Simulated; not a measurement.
# TePd: bands on a fine mesh, and optics, part 3 of 3

Aim: levels on a fine mesh, and what follows from them: optical spectra of independent particles, band edges or the Fermi surface. Runs: cell and atoms relaxed (PAW); reference run (PAW and LAPW).

DFT PBEsol.

### Step 4. Reference run, fine mesh, LAPW

Contents of input.yaml:

```yaml
crystal:
  lattice:
    - [4.15814022045, 0.0, 0.0]
    - [-2.07907011022, 3.6010550634, 0.0]
    - [0.0, 0.0, 5.61184887054]
  atoms:
    - { symbol: Te, position: [0.333333333333, 0.666666666667, 0.25] }
    - { symbol: Te, position: [0.666666666667, 0.333333333333, 0.75] }
    - { symbol: Pd, position: [0.0, 0.0, 0.0] }
    - { symbol: Pd, position: [0.0, 0.0, 0.5] }
kpoints:
  mp_grid: { grid: [10, 10, 6] }
scf:
  occupations: { method: fermi_dirac, width: 0.05 }
hamiltonian:
  xc: pbesol
  pseudopotentials: { kind: all_electron, lapw: { basis_error: 0.001 } }
output:
  forces: true
  stress: true
  eigenvalues: true
  eigenstates:
    nscf_kmesh: { grid: [12, 12, 8] }
    de_dk: true
    e_range: [-14, 14]
  optics:
    e_range: [0, 30]
    de: 0.2
    sigma: 0.1
    bands: { spectra_wanted_up_to: 30 }
    nscf_kmesh: { grid: [12, 12, 8] }
    drude_damping: 0.1
checkpoint:
  write: ck
  write_wavefunctions: false
```

Run with:

```bash
dft run input.yaml --threads 2 --pin off --max-ram 6144MiB --backend cpu --events-out ev --progress --plain --runs-dir out
```

Standard output:

```text
LAPW: plane waves up to 8.219 Å⁻¹, error target 1.0e-3 eV per atom; small_component_spin mean_spin; Pd in spheres of 1.398 Å, 28 of its electrons in bands, Dirac shells []; Te in spheres of 1.383 Å, 24 of its electrons in bands, Dirac shells [] (how accurate: hamiltonian.pseudopotentials.lapw.basis_error, Limitations)
Engine: dft
Pseudopotentials: kind: all_electron
Pseudopotential: Te, LAPW, valence charge 24, lapw/all_electron/scalar/gaussian/Te, Koelling and Harmon's equation, gaussian nucleus
Pseudopotential: Pd, LAPW, valence charge 28, lapw/all_electron/scalar/gaussian/Pd, Koelling and Harmon's equation, gaussian nucleus
Functional definition: PBEsol
  exchange = pbesol_x
  correlation = pbesol_c
Crystal: 4 atoms, lattice volume = 84.030 Å³
Basis set: ecut = 257.38243801548936 eV, 783 PW (Γ), exchange–correlation at level 2
Bands: 63, of which v1, the nominal top of the filled ones, is band 52 counted from 1 (51 counted from 0)
Symmetry: 24 space group operations
Space group: P63/mmc (ITA 194), of the structure as read, at distance tolerance 4.4e-5 Å
k-points: 56 of 600
Non-local potential: Te, projectors of the file, none
Non-local potential: Pd, projectors of the file, none
Initial density: superposition of atomic densities (chi_scale 0.1, normalization cell, long waves kept (reshape's long-wave potential 0.00 eV rms))
Initial wavefunctions: plane waves of lowest kinetic energy (no species holds an atomic orbital)
Functional: x = pbesol(κ = 0.804, μ = 0.12345679012345678), c = pbesol(β = 0.046)
iter 1 solved again at ethr=4.29e-3 eV; its pass at ethr=1.00e-1 eV (dr2=4.46e0 eV) is discarded
SCF iter   1: F=—  HF=-644097.864088 eV  |F-HF|=—  |Δ(HF+E_count)|=         —  Δρ=5.52e-2  dr2=4.47e0  ethr=4.29e-3  ⟨swp⟩=2.0  Hψ=22128  notcnv=0
preconditioner: auto → LDOS  [metal: Δε(μ)=0.005 eV  Ē_g=9.955 eV  σ=0.050 eV  W_gap=0.03  n_scr=22 (ndim 8)  ℏωp=22.9 eV  f_vac=0.055  D(μ)=3.26/eV (n_scr^D=22)  β→1.0]
iter 2 solved again at ethr=1.55e-4 eV; its pass at ethr=4.29e-3 eV (dr2=1.62e-1 eV) is discarded
SCF iter   2: F=—  HF=-644095.230666 eV  |F-HF|=—  |Δ(HF+E_count)|=    2.63e0  Δρ=1.33e-2  dr2=1.62e-1  ethr=1.55e-4  ⟨swp⟩=2.0  Hψ=17735  notcnv=0
SCF iter   3: F=—  HF=-644094.514148 eV  |F-HF|=—  |Δ(HF+E_count)|=   7.17e-1  Δρ=6.13e-3  dr2=3.97e-2  ethr=1.55e-4  ⟨swp⟩=3.0  Hψ=11867  notcnv=0
SCF iter   4: F=—  HF=-644094.407631 eV  |F-HF|=—  |Δ(HF+E_count)|=         —  Δρ=1.74e-3  dr2=4.13e-3  ethr=3.82e-5  ⟨swp⟩=2.0  Hψ=10224  notcnv=0
the basis was enlarged: its passes take 470.6 KiB over the memory plan, 2 of 2 planned eigensolver slots
SCF iter   5: F=—  HF=-644094.403420 eV  |F-HF|=—  |Δ(HF+E_count)|=   4.21e-3  Δρ=3.44e-4  dr2=1.77e-4  ethr=3.97e-6  ⟨swp⟩=2.0  Hψ=10212  notcnv=0
SCF iter   6: F=—  HF=-644094.403295 eV  |F-HF|=—  |Δ(HF+E_count)|=   1.25e-4  Δρ=8.61e-5  dr2=8.14e-6  ethr=1.71e-7  ⟨swp⟩=2.0  Hψ=10212  notcnv=0
SCF iter   7: F=—  HF=-644094.403295 eV  |F-HF|=—  |Δ(HF+E_count)|=   1.79e-7  Δρ=1.97e-5  dr2=2.27e-7  ethr=7.82e-9  ⟨swp⟩=2.0  Hψ=10212  notcnv=0
SCF iter   8: F=—  HF=-644094.403295 eV  |F-HF|=—  |Δ(HF+E_count)|=   7.99e-8  Δρ=3.52e-6  dr2=7.29e-9  ethr=2.18e-10  ⟨swp⟩=2.1  Hψ=10215  notcnv=0
SCF iter   9: F=—  HF=-644094.403295 eV  |F-HF|=—  |Δ(HF+E_count)|=   5.70e-9  Δρ=4.47e-7  dr2=1.97e-10  ethr=1.27e-11 (applied; sched 7.01e-12)  ⟨swp⟩=2.5  Hψ=10261  notcnv=0
SCF iter  10: F=-644094.403295 eV  HF=-644094.403295 eV  |F-HF|=1.16e-10  |Δ(HF+E_count)|=  3.49e-10  Δρ=8.64e-8  dr2=3.94e-12  ethr=1.26e-11 (applied; sched 1.00e-12)  ⟨swp⟩=2.0  Hψ=10212  notcnv=0
SCF 1 converged in 10 iterations: F = -644094.403295 eV  dr2 = 3.94e-12
NSCF: frozen V_eff on 95 k-points
the basis was enlarged: its passes take 10.6 MiB over the memory plan, 2 of 2 planned eigensolver slots
NSCF: frozen V_eff on 95 k-points
SCF converged after 10 iterations
Free energy (F): -644094.403295 eV
Harris-Foulkes:  -644094.403295 eV  (|F-HF|=1.16e-10)
Internal energy: -644094.383978 eV  (E = F + TS)
E sigma→0 (E₀):  -644094.393637 eV
Entropy (-TS):   -0.019316 eV (-4.829 meV/atom)
Fermi energy:    17.164211 eV
--- Per-component energies (eV) ---
  E_band       = -8506.406362
  E_kinetic    = 676746.395466
  E_xc         = -17137.818204
  E_electrostatic = -1303702.961241  (all electrons and nuclei)
  E_smearing   = -0.019316  (= −TS)
  E_closure    = 0.000000  (closes the sum)
  E_atoms      = -644076.961637  (free atoms, spherical and without spin; not in F)
  Σ components = -644094.403295   (vs F -644094.403295, Δ=0.00e0)
  Basis errors (estimates in eV, not in F): energy 3.4e-4 per atom: plane waves 3.1e-4 (1.7e-4 summed), levels above the bands 1.7e-87, relativity 1.7e-8, radial functions 2.8e-5, core shells 3.3e-8; eigenvalues (radial functions only) 1.6e-6; not estimated: angular momenta, meshes, grids; target (lapw.basis_error) 1.0e-3; muffin-tin radii Pd 1.398 Å, Te 1.383 Å
--- Forces (eV/Å), atoms counted from 1 ---
  atom   1  Te     0.00000000     0.00000000     0.00000000
  atom   2  Te    -0.00000000    -0.00000000    -0.00000000
  atom   3  Pd    -0.00000000     0.00000000     0.00000000
  atom   4  Pd    -0.00000000     0.00000000     0.00000000
  max |Σ_I F_I| component: 5.26e-31 eV/Å
--- Stress (GPa, compression-positive) ---
        0.018955       0.000000      -0.000000
        0.000000       0.018955      -0.000000
       -0.000000      -0.000000       0.009694
  P = ⅓ Tr σ = 0.0159 GPa (0.159 kbar)
--- Band table (eV; the first three rows and the last of 56) ---
  k-point 0: bands = ["-307.7216", "-307.7216", "-307.7216", "-307.7216", "-307.6760", "-307.6760", "-307.6760", "-307.6760", "-307.6657", "-307.6657", "-142.7654", "-142.7654", "-92.8723", "-92.8723", "-92.8669", "-92.8669", "-92.8669", "-92.8669", "-67.4023", "-67.3879", "-33.2451", "-33.2003", "-33.2003", "-33.1825", "-33.1825", "-33.0623", "-20.3124", "-20.3124", "-20.3055", "-20.3053", "-20.3053", "-20.3048", "-20.3032", "-20.3032", "-20.2999", "-20.2999", "3.6187", "6.0863", "10.6111", "11.6598", "11.6598", "12.5976", "13.4472", "13.4472", "13.9435", "13.9435", "15.0452", "15.0452", "16.0580", "16.0580", "17.0020", "17.7165", "18.9707", "18.9707", "19.4131", "20.5048", "22.3486", "22.3486", "25.2636", "25.2636", "25.6150", "26.1193", "26.9151"]
  k-point 1: bands = ["-307.7216", "-307.7216", "-307.7216", "-307.7216", "-307.6760", "-307.6760", "-307.6760", "-307.6760", "-307.6657", "-307.6657", "-142.7654", "-142.7654", "-92.8723", "-92.8723", "-92.8669", "-92.8669", "-92.8669", "-92.8669", "-67.4014", "-67.3889", "-33.2330", "-33.1991", "-33.1991", "-33.1837", "-33.1837", "-33.0747", "-20.3117", "-20.3117", "-20.3055", "-20.3055", "-20.3054", "-20.3048", "-20.3031", "-20.3031", "-20.3004", "-20.3004", "3.7292", "5.8047", "11.0220", "11.7594", "11.7594", "12.7262", "13.5222", "13.5222", "13.6757", "13.6757", "14.7889", "14.7889", "16.5250", "16.5250", "16.5883", "17.0337", "18.8781", "18.8781", "19.8177", "21.0797", "22.4036", "22.4036", "24.6606", "24.6606", "25.1298", "26.0887", "26.4852"]
  k-point 2: bands = ["-307.7216", "-307.7216", "-307.7216", "-307.7216", "-307.6760", "-307.6760", "-307.6760", "-307.6760", "-307.6657", "-307.6657", "-142.7654", "-142.7654", "-92.8723", "-92.8723", "-92.8669", "-92.8669", "-92.8669", "-92.8669", "-67.3987", "-67.3915", "-33.1998", "-33.1959", "-33.1959", "-33.1870", "-33.1870", "-33.1084", "-20.3100", "-20.3100", "-20.3063", "-20.3063", "-20.3053", "-20.3050", "-20.3029", "-20.3029", "-20.3015", "-20.3015", "4.0528", "5.1951", "11.9698", "12.0518", "12.0518", "13.0028", "13.0992", "13.0992", "13.7356", "13.7356", "14.4190", "14.4190", "15.8062", "15.8837", "17.3174", "17.3174", "18.5804", "18.5804", "20.6913", "21.8465", "22.6037", "22.6037", "23.7395", "23.7395", "24.3928", "24.4506", "27.3590"]
  k-point 55: bands = ["-307.7216", "-307.7216", "-307.7216", "-307.7216", "-307.6760", "-307.6760", "-307.6760", "-307.6760", "-307.6657", "-307.6657", "-142.7654", "-142.7654", "-92.8723", "-92.8723", "-92.8669", "-92.8669", "-92.8669", "-92.8669", "-67.3951", "-67.3951", "-33.1929", "-33.1929", "-33.1924", "-33.1924", "-33.1540", "-33.1540", "-20.3094", "-20.3094", "-20.3069", "-20.3069", "-20.3033", "-20.3033", "-20.3024", "-20.3024", "-20.3005", "-20.3005", "5.3897", "5.3897", "11.2822", "11.2822", "12.1122", "12.1122", "12.8634", "12.8634", "14.0815", "14.0815", "14.2489", "14.2489", "14.7892", "14.7892", "15.2907", "15.2907", "19.2436", "19.2436", "22.2971", "22.2971", "23.0541", "23.0541", "25.2759", "25.2759", "25.4082", "25.4082", "27.5004"]
--- Fermi surface from the table of eigenstates, both spin states counted (twice the sheets' area in a run without spin) ---
  How far the three rows differ hints at the mesh's error and does not bound it.
  reading                E - E_F (eV)   area (Å⁻²)  resistivity times mean free path along x, y, z (Ω·m²), under one mean free path over the surface
  by tetrahedra                0.0852       24.152  1.4613e-15  1.4613e-15  9.9858e-16
  by the states' slopes        0.0079       29.111  1.3226e-15  1.3226e-15  7.4380e-16
  on every second point        0.1133       14.420  2.2207e-15  2.2207e-15  1.9437e-15
```

It took 2.1 min on 2 threads of Intel Xeon 6975P-C (Granite Rapids), shared host; peak memory 1 GiB.

Dielectric function (mesh 12×12×8, lines of 0.1 eV; the Drude term is formed anew from the plasma energy of the Fermi-surface sheets, so it departs from the program's file; smoothed further over energy, so single values depart from the program's file; independent particles, no excitons); n, R and the loss function are for light polarised along x:

| E (eV) | Re εxx | Im εxx | Re εzz | Im εzz | n | R | loss |
| --- | --- | --- | --- | --- | --- | --- | --- |
| 1.0 | -48.97 | 51.81 | -68.05 | 36.60 | 3.34 | 0.831 | 0.010 |
| 2.2 | -12.62 | 12.37 | -11.79 | 5.89 | 1.59 | 0.709 | 0.040 |
| 3.4 | 0.25 | 5.98 | 1.62 | 5.40 | 1.76 | 0.328 | 0.167 |
| 4.6 | 0.50 | 8.79 | 0.22 | 7.79 | 2.16 | 0.389 | 0.113 |
| 5.8 | -1.72 | 6.05 | -0.68 | 4.34 | 1.51 | 0.414 | 0.153 |
| 7.0 | -0.08 | 4.45 | 1.31 | 5.24 | 1.48 | 0.297 | 0.224 |
| 8.2 | -0.97 | 5.46 | -1.50 | 4.76 | 1.51 | 0.368 | 0.177 |
| 9.4 | -1.57 | 3.67 | -0.81 | 2.97 | 1.10 | 0.388 | 0.230 |
| 10.6 | -1.30 | 2.57 | -0.16 | 2.65 | 0.89 | 0.371 | 0.310 |
| 11.8 | -0.87 | 2.00 | -0.69 | 2.25 | 0.81 | 0.326 | 0.420 |
| 13.0 | -0.66 | 1.73 | -0.05 | 2.06 | 0.77 | 0.298 | 0.506 |
| 14.2 | -0.46 | 1.39 | -0.56 | 1.77 | 0.71 | 0.270 | 0.646 |
| 15.4 | -0.28 | 1.07 | -0.40 | 1.26 | 0.64 | 0.242 | 0.875 |
| 16.6 | -0.10 | 1.05 | -0.15 | 1.09 | 0.69 | 0.196 | 0.942 |
| 17.8 | -0.08 | 0.83 | -0.06 | 0.99 | 0.61 | 0.199 | 1.199 |
| 19.0 | 0.12 | 0.71 | -0.08 | 0.79 | 0.64 | 0.142 | 1.379 |
| 20.2 | 0.20 | 0.61 | 0.12 | 0.59 | 0.65 | 0.117 | 1.482 |
| 21.4 | 0.29 | 0.54 | 0.28 | 0.54 | 0.67 | 0.091 | 1.433 |
| 22.6 | 0.38 | 0.45 | 0.39 | 0.38 | 0.70 | 0.066 | 1.294 |
| 23.8 | 0.50 | 0.40 | 0.57 | 0.44 | 0.75 | 0.041 | 0.972 |
| 25.0 | 0.57 | 0.40 | 0.63 | 0.45 | 0.79 | 0.033 | 0.834 |
| 26.2 | 0.71 | 0.37 | 0.66 | 0.47 | 0.87 | 0.017 | 0.572 |
| 27.4 | 0.73 | 0.43 | 0.70 | 0.47 | 0.89 | 0.020 | 0.600 |
| 28.6 | 0.72 | 0.49 | 0.74 | 0.47 | 0.89 | 0.024 | 0.642 |
| 29.8 | 0.70 | 0.45 | 0.61 | 0.49 | 0.87 | 0.023 | 0.654 |

Sheets of the Fermi surface:

| spin | band | filled share of the zone | states (1/eV/cell) | mean speed (10⁶ m/s) | area (1/Å²) |
| --- | --- | --- | --- | --- | --- |
| both | 51 | 0.981 | 0.111 | 0.77 | 0.83 |
| both | 52 | 0.871 | 0.623 | 0.77 | 4.67 |
| both | 53 | 0.135 | 1.954 | 0.42 | 8.06 |
| both | 54 | 0.013 | 0.100 | 0.72 | 0.70 |

### Step 5. Side by side

| run | mesh | states at the Fermi level (1/eV/atom) | plasma energy x, y, z (eV) | mean speed (10⁶ m/s) |
| --- | --- | --- | --- | --- |
| reference run, PAW | 12×12×8 | 0.70 | 5.41, 5.41, 6.46 | 0.53 |
| reference run, LAPW | 12×12×8 | 0.70 | 5.42, 5.42, 6.46 | 0.53 |

### Step 6. Outcome

What follows sums up all 3 parts.

```
                         quantity    value
                              gap     none
peak of the loss function along x  20.1 eV
```

What this shows: There is no gap, but the mesh doesn't resolve the Fermi surface: the program's readings of its area differ widely, so the numbers above are rough and none is quoted. The spectra hold no excitons and no local fields. Cautions: frozen-core PAW files fitted under PBE, their cores solved anew for the functional of the run; these sums move with the mesh, by several per cent and more for small sheets; Fermi surface not resolved by the mesh.
